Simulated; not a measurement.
# C2H6ClGaGeO2: a spread of methods and bases, part 2 of 2

Gaussian basis; the settings change from run to run. Earlier steps stand in the parts before.

**7. revPBE0/aug-cc-pVTZ**

This run has D4 dispersion.

Input file in.yaml:

```yaml
crystal:
  periodic: [false, false, false]
  atoms:
    - {symbol: Cl, position_ang: [-0.137101, 0.375917, 2.664841]}
    - {symbol: Ge, position_ang: [-0.172457, -1.034371, 1.021445]}
    - {symbol: C, position_ang: [1.483714, -0.805094, 0.060349]}
    - {symbol: Ga, position_ang: [1.184506, 0.785107, -1.066408]}
    - {symbol: O, position_ang: [-0.518967, 1.330195, -1.140036]}
    - {symbol: C, position_ang: [-1.617125, 0.792417, -0.483515]}
    - {symbol: O, position_ang: [-1.474567, -0.548051, -0.082592]}
    - {symbol: H, position_ang: [-0.581632, -2.404888, 1.565534]}
    - {symbol: H, position_ang: [2.335754, -0.690109, 0.731577]}
    - {symbol: H, position_ang: [1.665757, -1.674354, -0.578751]}
    - {symbol: H, position_ang: [2.150898, 1.652933, -1.916368]}
    - {symbol: H, position_ang: [-2.471044, 0.806691, -1.169460]}
    - {symbol: H, position_ang: [-1.847737, 1.413597, 0.393372]}
basis:
  gaussian: {orbitals: aug-cc-pVTZ}
hamiltonian: {xc: {name: revPBE0}, dispersion: d4}
output: {forces: true}
```

Launch:

```console
$ dft run in.yaml --threads 2 --pin off --events-out ev --progress --plain --max-ram 22528MiB --backend cuda --devices 0, --max-vram 18GiB
```

Log (excerpt; [...] marks lines left out):

```text
Functional definition: revPBE0
  name "revPBE0"
  cite "Zhang & Yang, Phys. Rev. Lett. 80, 890 (1998) doi:10.1103/PhysRevLett.80.890"
  cite "Adamo & Barone, J. Chem. Phys. 110, 6158 (1999) doi:10.1063/1.478522"
  cite "Perdew, Burke & Ernzerhof, Phys. Rev. Lett. 77, 3865 (1996) doi:10.1103/PhysRevLett.77.3865"
[...]
2572 factors; their error is unknown
[...]
mean field -127679.51953578 eV, -4692.1357986534 hartree, gradient 3.8e-5 eV, S^2 0.000000; 0 other end points of the search recorded, 0 dependent functions left out
[...]
reference -127679.51960276 eV, -4692.1358011148 hartree; 57, 57 occupied and 433, 433 virtual orbitals, 2572 factors
Total energy: -127680.52289914 eV, -4692.1726715767 hartree
Atom 0 at    -0.137101     0.375917     2.664841 Å, force     0.006589     0.083095     0.069457 eV/Å
[...]
Atom 3 at     1.184506     0.785107    -1.066408 Å, force     0.063939     0.037017    -0.022896 eV/Å
Atom 4 at    -0.518967     1.330195    -1.140036 Å, force     0.053330     0.084263    -0.073360 eV/Å
Atom 5 at    -1.617125     0.792417    -0.483515 Å, force    -0.164106     0.111230     0.035461 eV/Å
Atom 6 at    -1.474567    -0.548051    -0.082592 Å, force    -0.013719    -0.149321     0.025011 eV/Å
Atom 7 at    -0.581632    -2.404888     1.565534 Å, force     0.008298     0.007760     0.004611 eV/Å
Atom 8 at     2.335754    -0.690109     0.731577 Å, force    -0.010014    -0.006540    -0.007040 eV/Å
Atom 9 at     1.665757    -1.674354    -0.578751 Å, force    -0.003177     0.000833     0.008539 eV/Å
Atom 10 at     2.150898     1.652933    -1.916368 Å, force     0.004334    -0.011662     0.006179 eV/Å
Atom 11 at    -2.471044     0.806691    -1.169460 Å, force     0.011470     0.003456     0.012634 eV/Å
Atom 12 at    -1.847737     1.413597     0.393372 Å, force     0.001416    -0.013467    -0.019140 eV/Å
Dipole moment:     0.443970    -0.336533    -0.160758 e Å
```

It took 4.9 s on 1 × H100 (card shared with other runs) with 2 threads of AMD EPYC 7R13, shared host; peak host memory 1.3 GiB.

Largest force 0.201 eV/Å, dipole 2.79 D.

**8. r2SCANh/aug-cc-pVTZ**

Edit in.yaml of step 7 so:

```diff
@@ -18,3 +18,3 @@
   gaussian: {orbitals: aug-cc-pVTZ}
-hamiltonian: {xc: {name: revPBE0}, dispersion: d4}
+hamiltonian: {xc: {name: r2SCANh}}
 output: {forces: true}
```

Launched as before.

Log (excerpt; [...] marks lines left out):

```text
Functional definition: r2SCANh
  name "r2SCANh"
  cite "Bursch, Neugebauer, Ehlert & Grimme, J. Chem. Phys. 156, 134105 (2022) doi:10.1063/5.0086040"
  cite "Furness, Kaplan, Ning, Perdew & Sun, J. Phys. Chem. Lett. 11, 8208 (2020) doi:10.1021/acs.jpclett.0c02405"
  cite "Furness, Kaplan, Ning, Perdew & Sun, J. Phys. Chem. Lett. 11, 9248 (2020) doi:10.1021/acs.jpclett.0c03077"
  parent r2scan
[...]
2472 factors; their error is unknown
[...]
mean field -127687.08484062 eV, -4692.4138184780 hartree, gradient 1.5e-5 eV, S^2 0.000000; 0 other end points of the search recorded, 0 dependent functions left out
[...]
reference -127687.08486348 eV, -4692.4138193181 hartree; 57, 57 occupied and 433, 433 virtual orbitals, 2472 factors
Total energy: -127687.08486348 eV, -4692.4138193181 hartree
Atom 0 at    -0.137101     0.375917     2.664841 Å, force    -0.005754     0.026636     0.029384 eV/Å
[...]
Atom 3 at     1.184506     0.785107    -1.066408 Å, force     0.019334     0.057715    -0.042269 eV/Å
Atom 4 at    -0.518967     1.330195    -1.140036 Å, force     0.244142     0.013503    -0.060440 eV/Å
Atom 5 at    -1.617125     0.792417    -0.483515 Å, force    -0.267876     0.169239     0.028813 eV/Å
Atom 6 at    -1.474567    -0.548051    -0.082592 Å, force     0.099209    -0.197046     0.113560 eV/Å
Atom 7 at    -0.581632    -2.404888     1.565534 Å, force     0.023244     0.108021    -0.041438 eV/Å
Atom 8 at     2.335754    -0.690109     0.731577 Å, force    -0.059858    -0.016504    -0.052575 eV/Å
Atom 9 at     1.665757    -1.674354    -0.578751 Å, force    -0.008804     0.056080     0.047623 eV/Å
Atom 10 at     2.150898     1.652933    -1.916368 Å, force    -0.107266    -0.090788     0.087747 eV/Å
Atom 11 at    -2.471044     0.806691    -1.169460 Å, force     0.068948    -0.006826     0.044200 eV/Å
Atom 12 at    -1.847737     1.413597     0.393372 Å, force     0.024768    -0.042899    -0.053698 eV/Å
Dipole moment:     0.435587    -0.333486    -0.160200 e Å
```

Wall time 7.5 s (1 × H100 (card shared with other runs) with 2 threads of AMD EPYC 7R13, shared host); peak host memory 1.3 GiB.

Largest force 0.318 eV/Å, dipole 2.75 D.

**9. r2SCAN50/cc-pVTZ**

This run has coordinates scaled by 1.12, D3(BJ) with three-body dispersion, relativity set to none.

Input file in.yaml:

```yaml
crystal:
  periodic: [false, false, false]
  atoms:
    - {symbol: Cl, position_ang: [-0.153553, 0.421027, 2.984622]}
    - {symbol: Ge, position_ang: [-0.193152, -1.158495, 1.144019]}
    - {symbol: C, position_ang: [1.661760, -0.901705, 0.067591]}
    - {symbol: Ga, position_ang: [1.326646, 0.879320, -1.194377]}
    - {symbol: O, position_ang: [-0.581243, 1.489818, -1.276840]}
    - {symbol: C, position_ang: [-1.811179, 0.887507, -0.541537]}
    - {symbol: O, position_ang: [-1.651515, -0.613817, -0.092503]}
    - {symbol: H, position_ang: [-0.651427, -2.693475, 1.753398]}
    - {symbol: H, position_ang: [2.616044, -0.772922, 0.819367]}
    - {symbol: H, position_ang: [1.865648, -1.875276, -0.648201]}
    - {symbol: H, position_ang: [2.409006, 1.851285, -2.146332]}
    - {symbol: H, position_ang: [-2.767570, 0.903494, -1.309795]}
    - {symbol: H, position_ang: [-2.069465, 1.583229, 0.440576]}
basis:
  gaussian: {orbitals: cc-pVTZ}
hamiltonian: {xc: {name: r2SCAN50}, dispersion: d3bjatm, pseudopotentials: {relativity: none}}
```

Same command.

Log (excerpt; [...] marks lines left out):

```text
Functional definition: r2SCAN50
  name "r2SCAN50"
  cite "Bursch, Neugebauer, Ehlert & Grimme, J. Chem. Phys. 156, 134105 (2022) doi:10.1063/5.0086040"
  cite "Furness, Kaplan, Ning, Perdew & Sun, J. Phys. Chem. Lett. 11, 8208 (2020) doi:10.1021/acs.jpclett.0c02405"
  cite "Furness, Kaplan, Ning, Perdew & Sun, J. Phys. Chem. Lett. 11, 9248 (2020) doi:10.1021/acs.jpclett.0c03077"
  parent r2scan
[...]
2357 factors; their error is unknown
[...]
mean field -127678.60782813 eV, -4692.1022940149 hartree, gradient 1.7e-5 eV, S^2 0.000000; 0 other end points of the search recorded, 0 dependent functions left out
reference -127678.60783816 eV, -4692.1022943836 hartree; 57, 57 occupied and 267, 267 virtual orbitals, 2357 factors
Total energy: -127678.74699656 eV, -4692.1074083605 hartree
```

Run time: 3.5 s. Hardware: 1 × H100 (card shared with other runs) with 2 threads of AMD EPYC 7R13, shared host; peak host memory 0.89 GiB.

**10. BLYP/6-31G**

Set apart from the defaults: charge -1, multiplicity 2, atoms shaken by 0.08 Å, a point charge of 2.00 e beside it, the search for lower states set to off.

Input file in.yaml:

```yaml
crystal:
  periodic: [false, false, false]
  atoms:
    - {symbol: Cl, position_ang: [-0.134956, 0.535106, 2.633597]}
    - {symbol: Ge, position_ang: [-0.375278, -1.045846, 0.905966]}
    - {symbol: C, position_ang: [1.337185, -0.789276, 0.058723]}
    - {symbol: Ga, position_ang: [1.215660, 0.925614, -0.987980]}
    - {symbol: O, position_ang: [-0.518951, 1.273903, -1.159654]}
    - {symbol: C, position_ang: [-1.699219, 0.785195, -0.420122]}
    - {symbol: O, position_ang: [-1.533878, -0.672496, -0.098424]}
    - {symbol: H, position_ang: [-0.557115, -2.355069, 1.634253]}
    - {symbol: H, position_ang: [2.319725, -0.759505, 0.830415]}
    - {symbol: H, position_ang: [1.690051, -1.611624, -0.588271]}
    - {symbol: H, position_ang: [1.988368, 1.662844, -1.949411]}
    - {symbol: H, position_ang: [-2.512362, 0.682987, -1.175579]}
    - {symbol: H, position_ang: [-1.760315, 1.431469, 0.414607]}
basis:
  gaussian: {orbitals: 6-31G, point_charges: [{charge: 2.00, position_ang: [6.364, 0.432, -0.958]}]}
total_charge: -1
magnetization: {spin_polarized: true, initial_magnetization: 1}
hamiltonian: {xc: {name: BLYP}}
scf: {lower_state_search: off}
```

Launch:

```console
$ dft run in.yaml --threads 2 --pin off --events-out ev --progress --plain --max-ram 22528MiB --backend cpu
```

Log (excerpt; [...] marks lines left out):

```text
Functional definition: BLYP
  name "BLYP"
  cite "Becke, Phys. Rev. A 38, 3098 (1988) doi:10.1103/PhysRevA.38.3098"
  cite "Lee, Yang & Parr, Phys. Rev. B 37, 785 (1988) doi:10.1103/PhysRevB.37.785"
[...]
1681 factors; their error is unknown
[...]
mean field -127670.33104996 eV, -4691.7981280274 hartree, gradient 3.6e-6 eV, S^2 0.750241; 0 other end points of the search recorded, 0 dependent functions left out
reference -127670.33147895 eV, -4691.7981437925 hartree; 58, 57 occupied and 61, 62 virtual orbitals, 1681 factors
Total energy: -127670.33147895 eV, -4691.7981437925 hartree
Checks for a lower state left out: stability, starts, cluster_reference, orbital_swaps, neighbouring_geometries, increment
```

Run time: 2.8 s. Hardware: 2 threads of AMD EPYC 7R13, shared host.

⟨S²⟩ 0.750.

**11. All runs side by side**

```
                level  charge  multiplicity              geometry  functions  energy (eV)   time
    wB97M-V/def2-SVPD       0             1               relaxed        237  -127656.957   26 s
CAM-B3LYP/def2-mTZVPP       0             1               relaxed        215  -127694.543   13 s
        PBEsol/6-31G*       0             1               relaxed        161  -127521.664  3.4 s
  CAM-B3LYP/def2-SVPD       0             3               relaxed        237  -127664.712   99 s
      RPA/def2-mTZVPP       0             1               relaxed        215  -127594.194   17 s
  revPBE0/aug-cc-pVTZ       0             1               relaxed        490  -127680.523  4.9 s
  r2SCANh/aug-cc-pVTZ       0             1               relaxed        490  -127687.085  7.5 s
     r2SCAN50/cc-pVTZ       0             1                scaled        324  -127678.747  3.5 s
           BLYP/6-31G      -1             2  shaken, point charge        119  -127670.331  2.8 s
```

**12. What came out**

What follows sums up all 2 parts.

| quantity | value |
| --- | --- |
| runs | 9 |
| quickest | BLYP/6-31G, 2.8 s |
| slowest | CAM-B3LYP/def2-SVPD, 99 s |
| spread of total energies, same state and geometry | 172.9 eV |
| dipole, same state and geometry | 2.60 to 2.86 D |

**Reading.** CAM-B3LYP/def2-SVPD took 36 times as long as BLYP/6-31G. The jobs differ in tasks and options as well as level. Total energies at one charge and spin differ by 173 eV between levels, so only differences within one level mean anything. At the PBE0-D4/def2-TZVP geometry and in the same state, runs without warnings or point charges leave forces up to 0.62 eV/Å (PBEsol/6-31G*). At that geometry and state the dipole changes by 10 % between the lowest and highest value.
